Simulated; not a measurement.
**Ga: relaxing cell and atoms**

Aim: for Ga, one run (relaxing cell and atoms).

Program: an electronic-structure code. Level of theory: DFT PBEsol, scalar-relativistic, plane waves, PAW. These are calculated values, not measurements.

### 1 The structure to begin with

It takes space group Cmce (No. 64, orthorhombic). The conventional cell has a = 4.523 Å, b = 7.661 Å, c = 4.524 Å, α = 90.00°, β = 90.00°, γ = 90.00°. Around Ga (site symmetry m) lie 7 Ga at 2.48 to 2.79 Å.

Coordinates:

```cif
data_structure
_symmetry_space_group_name_H-M 'Cmce'
_symmetry_Int_Tables_number 64
_cell_length_a 4.5230
_cell_length_b 7.6610
_cell_length_c 4.5240
_cell_angle_alpha 90.000
_cell_angle_beta 90.000
_cell_angle_gamma 90.000
_cell_volume 156.76
loop_
_atom_site_label
_atom_site_type_symbol
_atom_site_symmetry_multiplicity
_atom_site_Wyckoff_symbol
_atom_site_fract_x
_atom_site_fract_y
_atom_site_fract_z
_atom_site_occupancy
Ga1 Ga 8 f 0.50000 0.65490 0.08100 1
```

The structure rests on an entry of the Crystallography Open Database; cell or positions may have been set otherwise for this series.

### 2 Relaxing cell and atoms: Ga, no spin

File input.yaml:

```yaml
crystal:
  lattice:
    - [2.2615, -3.8305, 0.0]
    - [2.2615, 3.8305, 0.0]
    - [0.0, 0.0, 4.524]
  atoms:
    - { symbol: Ga, position: [0.8451, 0.1549, 0.081] }
    - { symbol: Ga, position: [0.6549, 0.3451, 0.581] }
    - { symbol: Ga, position: [0.1549, 0.8451, 0.919] }
    - { symbol: Ga, position: [0.3451, 0.6549, 0.419] }
scf:
  occupations: { method: methfessel_paxton, width: 0.1 }
output:
  forces: true
  stress: true
  eigenvalues: true
  write_density: true
  write_potential: true
  elf: true
  volumetric_format: npy
kpoints:
  mp_grid: { grid: [18, 18, 16] }
hamiltonian:
  xc: pbesol
relax:
  f_tol: 0.01
  adjacent_minimum: "off"
  cell: { stress_tol: 0.05 }
```

Launch:

```console
$ dft run input.yaml --threads 2 --pin off --max-ram 6144MiB --backend cpu --events-out ev --progress --plain --runs-dir out
```

Log:

```text
Warning: RAYON_NUM_THREADS=2 ignored (pool sized by the plan → 2); use --threads N
Engine: dft, x86_64-unknown-linux-gnu
Pseudopotentials: kind: paw
Pseudopotential: Ga, paw, valence charge 13, recommended cutoff 420 eV (normal), Ga.paw
Functional definition: PBEsol
  exchange = pbesol_x
  correlation = pbesol_c
Crystal: 4 atoms, lattice volume = 78.380 Å³
Basis set: ecut = 420 eV, 1517 PW (Γ), exchange–correlation on 60×60×64 points (8 copies of the dense FFT grid, shifted against one another)
Bands: 32, of which v1, the nominal top of the filled ones, is band 26 counted from 1 (25 counted from 0)
Symmetry: 8 space group operations
Space group: Cmce (ITA 64), of the structure as read, at distance tolerance 4.3e-5 Å
k-points: 819 of 5184
Non-local potential: Ga, projectors of the file, l = 0: 2, l = 1: 2, l = 2: 3, l = 3: 1
PAW form: soft (Blöchl's): semilocal exchange-correlation on the pseudo side does not see the compensation charge
PAW frozen core: Ga, regenerated for the run's functional, and the local potential with it (the file was generated under x = pbe(κ = 0.804, μ = 0.2195149727645171), c = pbe(β = 0.06672455060314922))
PAW one-centre angular grid: Ga, 590 points (default); XC on 64 Gauss nodes
Initial density: superposition of atomic densities (neutral atoms: chi_scale 0, normalization atom), corrected by the library's trained network
Initial wavefunctions: pseudopotential atomic-orbital guess
Functional: x = pbesol(κ = 0.804, μ = 0.12345679012345678), c = pbesol(β = 0.046)
SCF iter   1: F=—  HF=-14972.800074 eV  |F-HF|=—  |Δ(HF+E_count)|=         —  Δρ=1.94e-3  dr2=2.98e-3  ethr=1.77e-3  ⟨swp⟩=5.6  Hψ=100812  notcnv=0
preconditioner: auto → Kerker (q_TF=auto, 2.548 Å⁻¹)  [metal: Δε(μ)=0.011 eV  Ē_g=16.042 eV  σ=0.100 eV  W_gap=0.09  n_scr=20 (ndim 8)  ℏωp=30.2 eV  f_vac=0.006  D(μ)=0.85/eV (n_scr^D=2)]
SCF iter   2: F=—  HF=-14972.796032 eV  |F-HF|=—  |Δ(HF+E_count)|=   4.04e-3  S|Δr|=    0.00e0  Δρ=1.25e-3  dr2=1.36e-3  ethr=5.73e-6  ⟨swp⟩=2.0  Hψ=49416  notcnv=0
SCF iter   3: F=—  HF=-14972.795813 eV  |F-HF|=—  |Δ(HF+E_count)|=   2.19e-4  S|Δr|=    0.00e0  Δρ=3.80e-4  dr2=2.20e-4  ethr=2.62e-6  ⟨swp⟩=2.2  Hψ=45539  notcnv=0
SCF iter   4: F=—  HF=-14972.795816 eV  |F-HF|=—  |Δ(HF+E_count)|=   3.24e-6  S|Δr|=    0.00e0  Δρ=2.85e-4  dr2=7.91e-5  ethr=4.23e-7  ⟨swp⟩=2.0  Hψ=45502  notcnv=0
SCF iter   5: F=—  HF=-14972.795785 eV  |F-HF|=—  |Δ(HF+E_count)|=   3.12e-5  S|Δr|=    0.00e0  Δρ=2.80e-4  dr2=2.81e-5  ethr=1.52e-7  ⟨swp⟩=2.0  Hψ=46418  notcnv=0
SCF iter   6: F=—  HF=-14972.795770 eV  |F-HF|=—  |Δ(HF+E_count)|=   1.47e-5  S|Δr|=    0.00e0  Δρ=4.62e-5  dr2=1.12e-6  ethr=5.40e-8  ⟨swp⟩=2.0  Hψ=41470  notcnv=0
SCF iter   7: F=—  HF=-14972.795769 eV  |F-HF|=—  |Δ(HF+E_count)|=   5.12e-7  S|Δr|=    0.00e0  Δρ=2.21e-5  dr2=2.02e-7  ethr=2.16e-9  ⟨swp⟩=2.0  Hψ=46411  notcnv=0
SCF iter   8: F=-14972.795769 eV  HF=-14972.795769 eV  |F-HF|=1.08e-7  |Δ(HF+E_count)|=   7.32e-8  S|Δr|=    0.00e0  Δρ=1.22e-5  dr2=5.92e-8  ethr=1.92e-10  ⟨swp⟩=10.0  Hψ=170788  notcnv=0
SCF 1 converged in 8 iterations: F = -14972.795769 eV  dr2 = 5.92e-8
relax step   1: F+E_penalty+E_count = -14972.79576927 eV  Δ(F+E_penalty+E_count) = +0.000e0 eV  max|allowed force component| = 1.372e-1 eV/Å  Δτ_max = 0.0000 Å  P = -1.590 GPa  Ω = 78.380 Å³  (8 SCF iters, dr2 threshold 1.00e-7 eV, accepted)
Crystal: 4 atoms, lattice volume = 76.398 Å³
Basis set: ecut = 420 eV, 1509 PW (Γ), exchange–correlation on 60×60×64 points (8 copies of the dense FFT grid, shifted against one another)
Initial density: handed on by an earlier stage of this run
Initial wavefunctions: those handed on with the density
iter 1 solved again at ethr=1.51e-6 eV; its pass at ethr=3.10e-3 eV (dr2=7.86e-4 eV) is discarded
SCF iter   1: F=—  HF=-14972.809988 eV  |F-HF|=—  |Δ(HF+E_count)|=         —  Δρ=1.37e-3  dr2=8.10e-4  ethr=1.51e-6  ⟨swp⟩=1.9  Hψ=140992  notcnv=0
preconditioner: auto → Kerker (q_TF=auto, 2.559 Å⁻¹)  [metal: Δε(μ)=0.002 eV  Ē_g=16.190 eV  σ=0.100 eV  W_gap=0.02  n_scr=20 (ndim 8)  ℏωp=30.6 eV  f_vac=0.001  D(μ)=0.81/eV (n_scr^D=0)]
SCF iter   2: F=—  HF=-14972.809884 eV  |F-HF|=—  |Δ(HF+E_count)|=   1.05e-4  S|Δr|=    0.00e0  Δρ=7.76e-4  dr2=2.76e-4  ethr=1.51e-6  ⟨swp⟩=2.1  Hψ=42880  notcnv=0
SCF iter   3: F=—  HF=-14972.809872 eV  |F-HF|=—  |Δ(HF+E_count)|=   1.21e-5  S|Δr|=    0.00e0  Δρ=2.95e-4  dr2=5.69e-5  ethr=5.31e-7  ⟨swp⟩=2.0  Hψ=42576  notcnv=0
SCF iter   4: F=—  HF=-14972.809846 eV  |F-HF|=—  |Δ(HF+E_count)|=   2.58e-5  S|Δr|=    0.00e0  Δρ=9.54e-5  dr2=6.25e-6  ethr=1.09e-7  ⟨swp⟩=2.0  Hψ=45865  notcnv=0
SCF iter   5: F=—  HF=-14972.809847 eV  |F-HF|=—  |Δ(HF+E_count)|=   6.73e-7  S|Δr|=    0.00e0  Δρ=1.98e-5  dr2=5.85e-7  ethr=1.20e-8  ⟨swp⟩=2.0  Hψ=31139  notcnv=0
SCF iter   6: F=-14972.809847 eV  HF=-14972.809847 eV  |F-HF|=1.99e-8  |Δ(HF+E_count)|=   3.03e-8  S|Δr|=    0.00e0  Δρ=8.31e-6  dr2=8.79e-8  ethr=7.69e-10  ⟨swp⟩=8.1  Hψ=163968  notcnv=0
SCF 2 converged in 6 iterations: F = -14972.809847 eV  dr2 = 8.79e-8
relax step   2: F+E_penalty+E_count = -14972.80984652 eV  Δ(F+E_penalty+E_count) = -1.408e-2 eV  max|allowed force component| = 1.838e-2 eV/Å  Δτ_max = 0.0104 Å  P = -0.119 GPa  Ω = 76.398 Å³  energy of the carried Pulay correction = +4.774e-4 eV  (6 SCF iters, dr2 threshold 4.00e-7 eV, accepted)
Crystal: 4 atoms, lattice volume = 76.221 Å³
iter 1 solved again at ethr=3.98e-8 eV; its pass at ethr=3.10e-3 eV (dr2=2.07e-5 eV) is discarded
SCF iter   1: F=—  HF=-14972.810162 eV  |F-HF|=—  |Δ(HF+E_count)|=         —  Δρ=2.44e-4  dr2=1.55e-5  ethr=3.98e-8  ⟨swp⟩=2.1  Hψ=124054  notcnv=0
preconditioner: auto → Kerker (q_TF=auto, 2.560 Å⁻¹)  [metal: Δε(μ)=0.003 eV  Ē_g=16.216 eV  σ=0.100 eV  W_gap=0.02  n_scr=20 (ndim 8)  ℏωp=30.7 eV  f_vac=0.002  D(μ)=0.81/eV (n_scr^D=0)]
SCF iter   2: F=—  HF=-14972.810162 eV  |F-HF|=—  |Δ(HF+E_count)|=   1.00e-7  S|Δr|=    0.00e0  Δρ=1.36e-4  dr2=5.54e-6  ethr=2.98e-8  ⟨swp⟩=1.0  Hψ=26418  notcnv=0
SCF iter   3: F=—  HF=-14972.810163 eV  |F-HF|=—  |Δ(HF+E_count)|=   5.61e-7  S|Δr|=    0.00e0  Δρ=3.33e-5  dr2=6.52e-7  ethr=1.07e-8  ⟨swp⟩=2.0  Hψ=42558  notcnv=0
SCF iter   4: F=—  HF=-14972.810162 eV  |F-HF|=—  |Δ(HF+E_count)|=   4.47e-7  S|Δr|=    0.00e0  Δρ=1.52e-5  dr2=1.15e-7  ethr=1.25e-9  ⟨swp⟩=2.0  Hψ=46628  notcnv=0
SCF iter   5: F=-14972.810162 eV  HF=-14972.810162 eV  |F-HF|=2.29e-9  |Δ(HF+E_count)|=   1.04e-8  S|Δr|=    0.00e0  Δρ=2.85e-6  dr2=1.04e-8  ethr=9.77e-11  ⟨swp⟩=7.1  Hψ=151579  notcnv=0
SCF 3 converged in 5 iterations: F = -14972.810162 eV  dr2 = 1.04e-8
relax step   3: F+E_penalty+E_count = -14972.81016228 eV  Δ(F+E_penalty+E_count) = -3.158e-4 eV  max|allowed force component| = 9.172e-3 eV/Å  Δτ_max = 0.0032 Å  P = +0.006 GPa  Ω = 76.221 Å³  energy of the carried Pulay correction = +5.208e-4 eV  (5 SCF iters, dr2 threshold 5.08e-8 eV, accepted)
Basis set: ecut = 420 eV, 1509 PW (Γ), exchange–correlation on 60×60×60 points (8 copies of the dense FFT grid, shifted against one another)
Initial wavefunctions: pseudopotential atomic-orbital guess (no wavefunctions were taken with the density)
iter 1 solved again at ethr=4.33e-7 eV; its pass at ethr=3.10e-3 eV (dr2=2.25e-4 eV) is discarded
SCF iter   1: F=—  HF=-14972.809624 eV  |F-HF|=—  |Δ(HF+E_count)|=         —  Δρ=3.14e-5  dr2=2.64e-7  ethr=4.33e-7  ⟨swp⟩=2.3  Hψ=150423  notcnv=0
eigensolver tolerance schedule: the retry pair's looser diagonalisation over-reported the residual by 849.98 of it (diagonalisation noise at 0.13 of the residual, at the tolerance the schedule requests for it); recorded, not acted on — ethr = c·dr2/N_el stays at c = 1.0e-1
preconditioner: auto → Kerker (q_TF=auto, 2.560 Å⁻¹)  [metal: Δε(μ)=0.003 eV  Ē_g=16.217 eV  σ=0.100 eV  W_gap=0.02  n_scr=20 (ndim 8)  ℏωp=30.7 eV  f_vac=0.002  D(μ)=0.81/eV (n_scr^D=0)]
SCF iter   2: F=—  HF=-14972.809629 eV  |F-HF|=—  |Δ(HF+E_count)|=   4.67e-6  S|Δr|=    0.00e0  Δρ=3.55e-5  dr2=4.38e-7  ethr=5.08e-10  ⟨swp⟩=2.2  Hψ=49439  notcnv=0
SCF iter   3: F=—  HF=-14972.809629 eV  |F-HF|=—  |Δ(HF+E_count)|=   4.41e-9  S|Δr|=    0.00e0  Δρ=1.09e-5  dr2=4.43e-8  ethr=5.08e-10  ⟨swp⟩=2.0  Hψ=45075  notcnv=0
SCF iter   4: F=—  HF=-14972.809629 eV  |F-HF|=—  |Δ(HF+E_count)|=   4.59e-8  S|Δr|=    0.00e0  Δρ=1.81e-6  dr2=1.93e-9  ethr=8.51e-11  ⟨swp⟩=2.0  Hψ=45418  notcnv=0
SCF iter   5: F=—  HF=-14972.809629 eV  |F-HF|=—  |Δ(HF+E_count)|=   3.29e-9  S|Δr|=    0.00e0  Δρ=5.25e-7  dr2=6.96e-11  ethr=3.71e-12  ⟨swp⟩=2.0  Hψ=47531  notcnv=0
SCF iter   6: F=-14972.809629 eV  HF=-14972.809629 eV  |F-HF|=5.46e-12  |Δ(HF+E_count)|=  4.73e-11  S|Δr|=    0.00e0  Δρ=9.58e-8  dr2=8.18e-12  ethr=1.00e-12  ⟨swp⟩=5.1  Hψ=114979  notcnv=0
SCF 4 converged in 6 iterations: F = -14972.809629 eV  dr2 = 8.18e-12
relax step   4: F+E_penalty+E_count = -14972.80962859 eV  Δ(F+E_penalty+E_count) = +5.337e-4 eV  max|allowed force component| = 9.218e-3 eV/Å  Δτ_max = 0.0000 Å  P = +0.008 GPa  Ω = 76.221 Å³  stress off target by 3.64e-2 GPa  SCF on the basis re-selected at this cell (its energy is not comparable with the rows above)  (6 SCF iters)
basis re-selected at this cell: Δ(F+E_penalty+E_count) = +5.337e-4 eV, ΔP = +0.002 GPa vs the last step (what re-selecting the basis moved, of the pressure what is left beyond the Pulay correction that the steps carried, after the strain that the cell walked since its last selection, with what the two solves' SCF thresholds leave and, on support functions, any second-order correction that the steps lacked; it is no measure of the basis error at this ecutwfc). The dense FFT grid was sized anew with the basis: this SCF ran on 30×30×30 points, the steps before it on 30×30×32, so part of this shift can come from that change (see relax.cell in the input reference). This SCF's stress stands 3.64e-2 GPa from its target on what of the cell is left free (relax.cell.stress_tol is 5.00e-2 GPa) and its largest allowed force component is 9.22e-3 eV/Å (relax.f_tol is 1.00e-2 eV/Å): within both
SCF converged after 6 iterations
Stability not checked: this state was not tested for a lower state beside it, because cold or Methfessel-Paxton smearing, or corrected tetrahedra, fill the levels in a way that the test cannot read (fill_not_monotonic; see scf.lower_state_search)
Free energy (F): -14972.809629 eV
Harris-Foulkes:  -14972.809629 eV  (|F-HF|=5.46e-12)
Internal energy: -14972.809622 eV  (E = F + TS)
E sigma→0 (E₀):  -14972.809627 eV
Entropy (-TS):   -0.000006 eV (-0.002 meV/atom)
Fermi energy:    9.227148 eV
Step filling:    the computed levels leave a gap of 0.0001 eV = 0.0 smearing widths at the electron count; against every level under it full and every level over it empty, smearing changes F+E_penalty+E_count by -0.104 meV and its σ→0 estimate by -0.102 meV
--- Per-component energies (eV) ---
  E_band       = -169.973055
  E_kinetic    = 462.930684
  E_local      = -7525.231608  (includes V_loc(G=0)·N_el)
  E_nonlocal   = 1695.356698
  E_hartree    = 3529.854117
  E_xc         = -276.085258
  E_vxc        = -234.611160  (∫ρ·V_xc dr)
  E_paw        = -7788.034138  (= ΣΔE_a)
  E_vpaw       = -1628.125519  (= ΣTr[D̂ρ^β])
  E_aug_tail   = -0.000430  (compensation charges beyond the density's cutoff)
  E_ewald      = -5075.051598
  E_core_change = 3.451911  (= ΣΔE_core)
  E_smearing   = -0.000006  (= −TS)
  E_closure    = 0.000000  (closes the sum)
  Σ components = -14972.809629   (vs F -14972.809629, Δ=0.00e0)
--- Forces (eV/Å), atoms counted from 1 ---
  atom   1  Ga     0.00000000    -0.00474340     0.00921817
  atom   2  Ga     0.00000000     0.00474340     0.00921817
  atom   3  Ga     0.00000000     0.00474340    -0.00921817
  atom   4  Ga     0.00000000    -0.00474340    -0.00921817
  max |Σ_I F_I| component: 5.55e-17 eV/Å
--- Stress (GPa, compression-positive) ---
        0.006261       0.000000       0.000000
        0.000000      -0.019957       0.000000
        0.000000       0.000000       0.036394
  P = ⅓ Tr σ = 0.0076 GPa (0.076 kbar)
--- Band table (eV; the first three rows and the last of 819) ---
  k-point 0: bands = ["-5.8995", "-5.8907", "-5.8542", "-5.8356", "-5.8148", "-5.7919", "-5.7294", "-5.6710", "-5.6444", "-5.6284", "-5.6210", "-5.6113", "-5.5966", "-5.5556", "-5.5342", "-5.4773", "-5.4255", "-5.4118", "-5.3839", "-5.3017", "-2.0002", "5.0255", "5.4630", "7.4584", "7.5441", "8.4660", "10.1492", "10.2026", "10.3104", "14.4396", "14.7008", "15.9613"]
  k-point 1: bands = ["-5.8973", "-5.8936", "-5.8513", "-5.8378", "-5.8148", "-5.7900", "-5.7309", "-5.6823", "-5.6334", "-5.6278", "-5.6204", "-5.6195", "-5.5905", "-5.5526", "-5.5387", "-5.4732", "-5.4254", "-5.4116", "-5.3843", "-5.3030", "-1.9706", "4.4148", "6.0786", "7.4888", "7.5706", "8.4872", "10.0462", "10.3193", "10.3708", "14.1053", "14.4699", "15.7626"]
  k-point 2: bands = ["-5.8986", "-5.8910", "-5.8469", "-5.8432", "-5.8147", "-5.7859", "-5.7309", "-5.7007", "-5.6435", "-5.6346", "-5.6157", "-5.6008", "-5.5819", "-5.5488", "-5.5474", "-5.4638", "-5.4251", "-5.4113", "-5.3855", "-5.3068", "-1.8818", "3.6506", "6.8496", "7.5795", "7.6499", "8.5495", "9.9778", "10.3402", "10.6244", "13.5151", "13.9741", "15.0808"]
  k-point 818: bands = ["-5.9181", "-5.9181", "-5.8364", "-5.8364", "-5.8197", "-5.8197", "-5.7638", "-5.7638", "-5.6475", "-5.6475", "-5.5621", "-5.5621", "-5.5138", "-5.5138", "-5.4976", "-5.4976", "-5.4100", "-5.4100", "-5.3622", "-5.3622", "1.5725", "1.5725", "3.8118", "3.8118", "7.9299", "7.9299", "8.2970", "8.2970", "16.0831", "16.0831", "17.3002", "17.3002"]
--- Relaxed structure (3 steps of the walk, 3 accepted, 1 SCFs on fresh bases) ---
  F+E_penalty+E_count = -14972.80962859 eV   max|allowed force component| = 9.218e-3 eV/Å   (the final SCF, on the basis selected at the relaxed cell)
  cell:  # Å, volume = 76.2205 Å³
    - [2.237876838690687, -3.798738304929238, 1.8027196706313958e-33]
    - [2.237876838690687, 3.798738304929238, -3.0240039689387213e-33]
    - [-1.2215543147341012e-33, -2.8502934010462358e-33, 4.482975864503564]
  atoms:
    - { symbol: Ga, position: [0.8440932172935731, 0.1559067827064271, 0.08236412424138562] }
    - { symbol: Ga, position: [0.6559067827064271, 0.34409321729357306, 0.5823641242413856] }
    - { symbol: Ga, position: [0.1559067827064271, 0.8440932172935731, 0.9176358757586146] }
    - { symbol: Ga, position: [0.34409321729357306, 0.6559067827064271, 0.4176358757586144] }
```

Run time: 2.2 min. Hardware: 2 threads of AMD EPYC 9R14 (Zen 4), shared host; peak memory 1.6 GiB.

The steps of the relaxation:

| step | energy from step 1 (eV/cell) | largest force component (eV/Å) | pressure (GPa) | volume (Å³) |
| --- | --- | --- | --- | --- |
| 1 | 0.0000 | 0.1372 | -1.59 | 78.38 |
| 2 | -0.0141 | 0.0184 | -0.12 | 76.40 |
| 3 | -0.0144 | 0.0092 | 0.01 | 76.22 |
| 4 | -0.0139 | 0.0092 | 0.01 | 76.22 |

Step 1 is the start. Step 4 repeats the geometry before it on a plane-wave basis chosen anew for that cell, so its energy need not be comparable with the rows above.

Lengths and angles in the start's conventional setting:

|  | before | after | change |
| --- | --- | --- | --- |
| a (Å) | 4.523 | 4.476 | -1.0 % |
| b (Å) | 7.661 | 7.597 | -0.8 % |
| c (Å) | 4.524 | 4.483 | -0.9 % |
| volume (Å³/atom) | 19.59 | 19.06 | -2.8 % |
| shortest distance (Å) | 2.484 | 2.481 | -0.1 % |
| space group (0.01 Å) | Cmce | Cmce | same |

Forces and stress were held to the start's 8 operations: a distortion of lower symmetry was not tested.

The maps below are laid out on this run's own conventional cell (a, b, c = 4.476, 7.597, 4.483 Å).

Density in a lattice plane of the grid's cell (edges 7.60 and 4.48 Å, at 0.500 of the third edge), which holds Ga.

Values in e/Å³, 8 rows by 12 columns:
```
 0.05  0.05  0.14  0.84 29.42  2.93  0.29  0.29  0.44  0.30  0.23  0.11
 0.12  0.09  0.13  0.35  0.79  0.40  0.12  0.09  0.14  0.35  0.78  0.40
 0.29  0.29  0.42  0.30  0.20  0.11  0.05  0.05  0.13  0.87 29.97  2.88
 0.40  1.56 10.61  0.66  0.14  0.05  0.03  0.05  0.14  0.66 10.61  1.56
 0.29  2.88 29.97  0.87  0.13  0.05  0.05  0.11  0.20  0.30  0.42  0.29
 0.12  0.40  0.78  0.35  0.14  0.09  0.12  0.40  0.79  0.35  0.13  0.09
 0.05  0.11  0.23  0.30  0.44  0.29  0.29  2.93 29.42  0.84  0.14  0.05
 0.03  0.05  0.12  0.65 10.40  1.57  0.40  1.57 10.40  0.65  0.12  0.05
```
Columns run along the first of these edges and rows up along the second, over one cell in 12 and 8 even steps from the bottom left corner. Atoms in the plane (fractional): Ga at (0.66, 0.08), Ga at (0.84, 0.58), Ga at (0.34, 0.92), Ga at (0.16, 0.42).

ELF in the same plane.

Values, 8 rows by 12 columns:
```
0.10 0.07 0.26 0.24 0.07 0.16 0.54 0.37 0.29 0.43 0.46 0.29
0.37 0.24 0.33 0.32 0.25 0.28 0.37 0.24 0.33 0.33 0.25 0.28
0.54 0.37 0.30 0.43 0.45 0.29 0.10 0.07 0.26 0.24 0.09 0.16
0.63 0.23 0.03 0.26 0.35 0.11 0.04 0.11 0.35 0.26 0.03 0.23
0.54 0.16 0.09 0.24 0.26 0.07 0.10 0.29 0.45 0.43 0.30 0.37
0.37 0.28 0.25 0.33 0.33 0.24 0.37 0.28 0.25 0.32 0.33 0.24
0.10 0.29 0.46 0.43 0.29 0.37 0.54 0.16 0.07 0.24 0.26 0.07
0.04 0.11 0.34 0.26 0.03 0.23 0.63 0.23 0.03 0.26 0.34 0.11
```
Columns run along the first of these edges and rows up along the second, over one cell in 12 and 8 even steps from the bottom left corner. Atoms in the plane (fractional): Ga at (0.66, 0.08), Ga at (0.84, 0.58), Ga at (0.34, 0.92), Ga at (0.16, 0.42).

Both are smooth fields of the valence electrons: close to the nuclei they are not physical.

The highest ELF values outside the cores: 0.64 on the Ga–Ga line, 1.3 Å from Ga; 0.62 between the atoms, 1.4 Å from Ga.

### 3 Results

```
step  volume (Å³/atom)  pressure (GPa)  energy (eV)  gap on the mesh (eV)     time
   2             19.06             0.0   -14972.810                  0.00  2.2 min
```

| quantity | value |
| --- | --- |
| relaxed cell, step 2 (conventional) | a = 4.476 Å, b = 7.597 Å, c = 4.483 Å, α = 90.00°, β = 90.00°, γ = 90.00° |

**Reading.** The values hold for the settings typed; their convergence was not tested in this session.
